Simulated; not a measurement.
# SiGeH4+ (quartet): correlated methods under varied settings, part 2 of 2

Gaussian basis; the settings change from run to run. The steps go on from the part before.

**7. MP2 on UHF/cc-pVDZ**

File in.yaml:

```yaml
crystal:
  periodic: [false, false, false]
  atoms:
    - {symbol: Si, position_ang: [0.000000, -0.042075, 1.656707]}
    - {symbol: Ge, position_ang: [0.000000, 0.034653, -0.708040]}
    - {symbol: H, position_ang: [1.210792, -0.734227, 2.175626]}
    - {symbol: H, position_ang: [0.000000, 1.368169, 2.119977]}
    - {symbol: H, position_ang: [-1.210792, -0.734227, 2.175626]}
    - {symbol: H, position_ang: [0.000000, -1.224668, -1.607285]}
basis:
  gaussian: {orbitals: cc-pVDZ}
total_charge: 1
magnetization: {spin_polarized: true, initial_magnetization: 3}
correlation: {method: mp2, electrons: valence}
accuracy: high
```

Command:

```
$ dft run in.yaml --threads 1 --pin off --events-out ev --progress --plain --max-ram 2393MiB
```

Standard output:

```text
Functional definition: HF
  name "HF"
  cite "Fock, Z. Phys. 61, 126 (1930) doi:10.1007/BF01340294"
  parent pbe
  exchange = exact_x
  correlation = 0
1445 factors; integrals over basis functions are off by at most 4.4e-9 eV
mean field evaluation 1: about -64385.0793 eV, gradient 1.0e1 eV
mean field evaluation 2: about -64385.0947 eV, gradient 1.0e1 eV
mean field evaluation 4: about -64386.6615 eV, gradient 1.4e0 eV
mean field evaluation 8: about -64386.7154 eV, gradient 1.6e-2 eV
mean field evaluation 16: about -64386.7154 eV, gradient 2.3e-8 eV
mean field -64386.71538638 eV, -2366.1681475663 hartree, gradient 2.3e-8 eV, S^2 3.768275; 0 other end points of the search recorded, 0 dependent functions left out
14 core orbitals not correlated: weight in the atoms' cores, before any rotation towards them, 1.000 or more for the frozen orbitals, at most 0.000 for the correlated occupied ones
reference -64386.71538638 eV, -2366.1681475663 hartree; 12, 9 occupied and 39, 42 virtual orbitals, 1445 factors
second order -4.48173148 eV of doubles, -0.00000000 eV of singles
Total energy: -64391.19711786 eV, -2366.3328481602 hartree
```

Run time: 2.6 s. Hardware: 1 thread of Arm Neoverse V2, shared host.

From the report: ⟨S²⟩ of the determinant 3.768 (pure quartet: 3.75).

**8. CCSD(T) on UHF/STO-3G**

in.yaml, as its differences from that of step 7:

```diff
@@ -10,6 +10,6 @@
 basis:
-  gaussian: {orbitals: cc-pVDZ}
+  gaussian: {orbitals: STO-3G}
 total_charge: 1
 magnetization: {spin_polarized: true, initial_magnetization: 3}
-correlation: {method: mp2, electrons: valence}
+correlation: {method: ccsd_t, electrons: valence}
 accuracy: high
```

Same command.

Standard output:

```text
Functional definition: HF
  name "HF"
  cite "Fock, Z. Phys. 61, 126 (1930) doi:10.1007/BF01340294"
  parent pbe
  exchange = exact_x
  correlation = 0
466 factors; integrals over basis functions are off by at most 3.4e-9 eV
mean field evaluation 1: about -63655.1670 eV, gradient 6.9e0 eV
mean field evaluation 2: about -63655.1806 eV, gradient 6.9e0 eV
mean field evaluation 4: about -63655.9948 eV, gradient 7.6e-1 eV
mean field evaluation 8: about -63656.0192 eV, gradient 1.6e-3 eV
mean field evaluation 16: about -63655.9876 eV, gradient 7.6e-1 eV
mean field evaluation 32: about -63653.8484 eV, gradient 2.3e-4 eV
mean field evaluation 64: about -63652.3877 eV, gradient 1.3e-3 eV
mean field evaluation 96: about -63653.5957 eV, gradient 3.6e-1 eV
mean field -63656.01880320 eV, -2339.3155434182 hartree, gradient 2.8e-8 eV, S^2 3.758635; 2 other end points of the search recorded, 0 dependent functions left out
determinant -63656.01880320 eV, -2339.3155434182 hartree, with singles and doubles -63658.45655330 eV, -2339.4051290823 hartree
determinant -63653.84840857 eV, -2339.2357828868 hartree, with singles and doubles -63656.18476467 eV, -2339.3216423899 hartree
determinant -63653.59283990 eV, -2339.2263909116 hartree, with singles and doubles -63656.01853295 eV, -2339.3155334869 hartree
14 core orbitals not correlated: weight in the atoms' cores, before any rotation towards them, 1.000 or more for the frozen orbitals, at most 0.000 for the correlated occupied ones
reference -63656.01880320 eV, -2339.3155434182 hartree; 12, 9 occupied and 5, 8 virtual orbitals, 466 factors
second order -1.56180494 eV of doubles, -0.00000000 eV of singles
cycle   1  -2.43751585 eV  change    2.3e-4 eV  update   1.4e-3
cycle   2  -2.43745184 eV  change    6.4e-5 eV  update   1.1e-3
cycle   3  -2.43737047 eV  change    8.1e-5 eV  update   8.0e-4
cycle   4  -2.43748770 eV  change   -1.2e-4 eV  update   2.4e-4
cycle   5  -2.43772497 eV  change   -2.4e-4 eV  update   1.2e-4
cycle   6  -2.43779113 eV  change   -6.6e-5 eV  update   3.9e-5
cycle   7  -2.43784825 eV  change   -5.7e-5 eV  update   2.6e-5
cycle   8  -2.43784511 eV  change    3.1e-6 eV  update   1.5e-5
cycle   9  -2.43782315 eV  change    2.2e-5 eV  update   7.6e-6
cycle  10  -2.43781791 eV  change    5.2e-6 eV  update   2.4e-6
cycle  11  -2.43781792 eV  change   -9.6e-9 eV  update   1.1e-6
cycle  12  -2.43781938 eV  change   -1.5e-6 eV  update   5.9e-7
cycle  13  -2.43781973 eV  change   -3.5e-7 eV  update   2.3e-7
cycle  14  -2.43781976 eV  change   -3.1e-8 eV  update   1.2e-7
cycle  15  -2.43781971 eV  change    5.0e-8 eV  update   6.6e-8
cycle  16  -2.43781969 eV  change    2.3e-8 eV  update   4.0e-8
cycle  17  -2.43781969 eV  change    1.1e-9 eV  update   2.7e-8
cycle  18  -2.43781932 eV  change    3.7e-7 eV  update   7.6e-8
cycle  19  -2.43781916 eV  change    1.6e-7 eV  update   2.9e-8
cycle  20  -2.43781914 eV  change    1.4e-8 eV  update   1.0e-8
cycle  21  -2.43781915 eV  change   -3.1e-9 eV  update   5.5e-9
cycle  22  -2.43781915 eV  change   -4.7e-9 eV  update   2.8e-9
cycle  23  -2.43781915 eV  change   -1.2e-9 eV  update   1.2e-9
perturbative correction -0.02519487 eV, -0.0009258943 hartree
Total energy: -63658.48181722 eV, -2339.4060575140 hartree
```

Wall time 1.2 s (1 thread of Arm Neoverse V2, shared host).

From the report: ⟨S²⟩ of the determinant 3.759 (pure quartet: 3.75); correlation -2.4630 eV; T1 0.009; largest double amplitude 0.07.

**9. BCCD on UHF/6-31G***

in.yaml, as its differences from that of step 8:

```diff
@@ -10,6 +10,5 @@
 basis:
-  gaussian: {orbitals: STO-3G}
+  gaussian: {orbitals: "6-31G*"}
 total_charge: 1
 magnetization: {spin_polarized: true, initial_magnetization: 3}
-correlation: {method: ccsd_t, electrons: valence}
-accuracy: high
+correlation: {method: bccd, electrons: outside_noble_gas}
```

The command is unchanged.

Standard output:

```text
Functional definition: HF
  name "HF"
  cite "Fock, Z. Phys. 61, 126 (1930) doi:10.1007/BF01340294"
  parent pbe
  exchange = exact_x
  correlation = 0
603 factors; integrals over basis functions are off by at most 9.0e-4 eV
mean field evaluation 1: about -64377.6289 eV, gradient 9.9e0 eV
mean field evaluation 2: about -64377.6584 eV, gradient 1.0e1 eV
mean field evaluation 4: about -64379.2082 eV, gradient 1.4e0 eV
mean field evaluation 8: about -64379.2683 eV, gradient 1.9e-1 eV
mean field evaluation 16: about -64377.6291 eV, gradient 9.9e0 eV
mean field evaluation 32: about -64377.5664 eV, gradient 1.4e-1 eV
mean field evaluation 64: about -64377.4885 eV, gradient 2.7e0 eV
mean field -64379.27105802 eV, -2365.8945735451 hartree, gradient 2.4e-6 eV, S^2 3.766648; 2 other end points of the search recorded, 0 dependent functions left out
determinant -64379.27105802 eV, -2365.8945735451 hartree, with singles and doubles -64383.53388872 eV, -2366.0512296836 hartree
determinant -64377.56708505 eV, -2365.8319536935 hartree, with singles and doubles -64381.90405596 eV, -2365.9913344346 hartree
determinant -64377.23720057 eV, -2365.8198306624 hartree, with singles and doubles -64381.70752717 eV, -2365.9841121348 hartree
19 core orbitals not correlated: weight in the atoms' cores, before any rotation towards them, 1.000 or more for the frozen orbitals, at most 0.000 for the correlated occupied ones
reference -64379.27105802 eV, -2365.8945735451 hartree; 7, 4 occupied and 36, 39 virtual orbitals, 603 factors
second order -3.23229095 eV of doubles, -0.00000000 eV of singles
cycle   1  -4.26333689 eV  change   -9.7e-2 eV  update   1.8e-2
cycle   2  -4.26696494 eV  change   -3.6e-3 eV  update   5.9e-3
cycle   3  -4.27024669 eV  change   -3.3e-3 eV  update   2.5e-3
cycle   4  -4.27114579 eV  change   -9.0e-4 eV  update   1.5e-3
cycle   5  -4.27110976 eV  change    3.6e-5 eV  update   8.4e-4
cycle   6  -4.27098630 eV  change    1.2e-4 eV  update   4.3e-4
cycle   7  -4.27093143 eV  change    5.5e-5 eV  update   2.4e-4
cycle   8  -4.27088355 eV  change    4.8e-5 eV  update   1.4e-4
cycle   9  -4.27087041 eV  change    1.3e-5 eV  update   7.5e-5
cycle  10  -4.27088948 eV  change   -1.9e-5 eV  update   3.3e-5
cycle  11  -4.27090112 eV  change   -1.2e-5 eV  update   1.4e-5
cycle  12  -4.27090177 eV  change   -6.5e-7 eV  update   5.4e-6
Total energy: -64383.54195979 eV, -2366.0515262902 hartree
```

Wall time 3.7 s (1 thread of Arm Neoverse V2, shared host).

From the report: ⟨S²⟩ of the determinant 3.767 (pure quartet: 3.75); correlation -4.2709 eV; largest double amplitude 0.06.

**10. BCCD on ROHF/cc-pVDZ**

in.yaml, as its differences from that of step 9:

```diff
@@ -10,5 +10,5 @@
 basis:
-  gaussian: {orbitals: "6-31G*"}
+  gaussian: {orbitals: cc-pVDZ, point_charges: [{charge: 0.50, position_ang: [6.116, 0.519, 0.902]}]}
 total_charge: 1
-magnetization: {spin_polarized: true, initial_magnetization: 3}
+magnetization: {spin_polarized: false, initial_magnetization: 3}
 correlation: {method: bccd, electrons: outside_noble_gas}
```

Launched as before.

Standard output:

```text
Functional definition: HF
  name "HF"
  cite "Fock, Z. Phys. 61, 126 (1930) doi:10.1007/BF01340294"
  parent pbe
  exchange = exact_x
  correlation = 0
682 factors; integrals over basis functions are off by at most 1.2e-3 eV
mean field evaluation 1: about -64383.8865 eV, gradient 1.1e1 eV
mean field evaluation 2: about -64383.9048 eV, gradient 1.1e1 eV
mean field evaluation 4: about -64385.4066 eV, gradient 1.6e0 eV
mean field evaluation 8: about -64385.4503 eV, gradient 3.4e-1 eV
mean field evaluation 16: about -64385.4602 eV, gradient 2.4e-6 eV
mean field evaluation 32: about -64383.6462 eV, gradient 1.7e0 eV
mean field evaluation 64: about -64382.1302 eV, gradient 1.2e1 eV
mean field -64385.46024187 eV, -2366.1220218562 hartree, gradient 2.4e-6 eV, S^2 3.750000; 1 other end points of the search recorded, 0 dependent functions left out
mean field evaluation 96: about -64385.5974 eV, gradient 2.6e-1 eV
determinant -64385.46024187 eV, -2366.1220218562 hartree, with singles and doubles -64390.72882491 eV, -2366.3156387119 hartree
determinant -64383.63538942 eV, -2366.0549597658 hartree, with singles and doubles -64389.03950204 eV, -2366.2535572416 hartree
19 core orbitals not correlated: weight in the atoms' cores, before any rotation towards them, 1.000 or more for the frozen orbitals, at most 0.000 for the correlated occupied ones
reference -64385.46024187 eV, -2366.1220218562 hartree; 7, 4 occupied and 39, 42 virtual orbitals, 682 factors
second order -4.06403062 eV of doubles, -0.05885496 eV of singles
cycle   1  -5.26958155 eV  change   -1.0e-3 eV  update   1.0e-2
cycle   2  -5.26675113 eV  change    2.8e-3 eV  update   3.9e-3
cycle   3  -5.26468429 eV  change    2.1e-3 eV  update   2.6e-3
cycle   4  -5.26477544 eV  change   -9.1e-5 eV  update   1.3e-3
cycle   5  -5.26500204 eV  change   -2.3e-4 eV  update   5.2e-4
cycle   6  -5.26505503 eV  change   -5.3e-5 eV  update   2.7e-4
cycle   7  -5.26510461 eV  change   -5.0e-5 eV  update   1.7e-4
cycle   8  -5.26509905 eV  change    5.6e-6 eV  update   9.9e-5
cycle   9  -5.26506603 eV  change    3.3e-5 eV  update   5.9e-5
cycle  10  -5.26506001 eV  change    6.0e-6 eV  update   2.3e-5
cycle  11  -5.26506398 eV  change   -4.0e-6 eV  update   9.0e-6
Total energy: -64390.72530584 eV, -2366.3155093886 hartree
```

Wall time 5 s (1 thread of Arm Neoverse V2, shared host).

From the report: correlation -5.2651 eV; largest double amplitude 0.06.

**11. The runs in one table**

 † marks a result that the program doubts.

```tsv
level	correlated	functions	energy (eV)	time
MP2 on ROHF/STO-3G	outside noble gas	31	-63657.5168	0.15 s
CCSD(T)/STO-3G (on r2SCAN orbitals) †	all	31	-63658.6093	3.7 s
CASSCF(3,8)/STO-3G (relativity set)		31	-64125.8477	0.57 s
HF/cc-pVDZ (beside a point charge)		65	-64387.9383	2.3 s
CCSD(T)/cc-pVDZ (on B3LYP orbitals)	valence	65	-64392.4354	4.4 s
MP2 on UHF/cc-pVDZ	valence	65	-64391.1971	2.6 s
CCSD(T) on UHF/STO-3G	valence	31	-63658.4818	1.2 s
BCCD on UHF/6-31G*	outside noble gas	62	-64383.5420	3.7 s
BCCD on ROHF/cc-pVDZ (beside a point charge)	outside noble gas	65	-64390.7253	5 s
```

**12. Results**

This closing draws on all 2 parts.

```
quantity                                              value
    runs                                                  9
quickest                         MP2 on ROHF/STO-3G, 0.15 s
 slowest  BCCD on ROHF/cc-pVDZ (beside a point charge), 5 s
```

Total energies in different bases, with other cores or another treatment of relativity can't be set against each other. BCCD on ROHF/cc-pVDZ (beside a point charge) took 33 times as long as MP2 on ROHF/STO-3G; the jobs differ in more than the method.
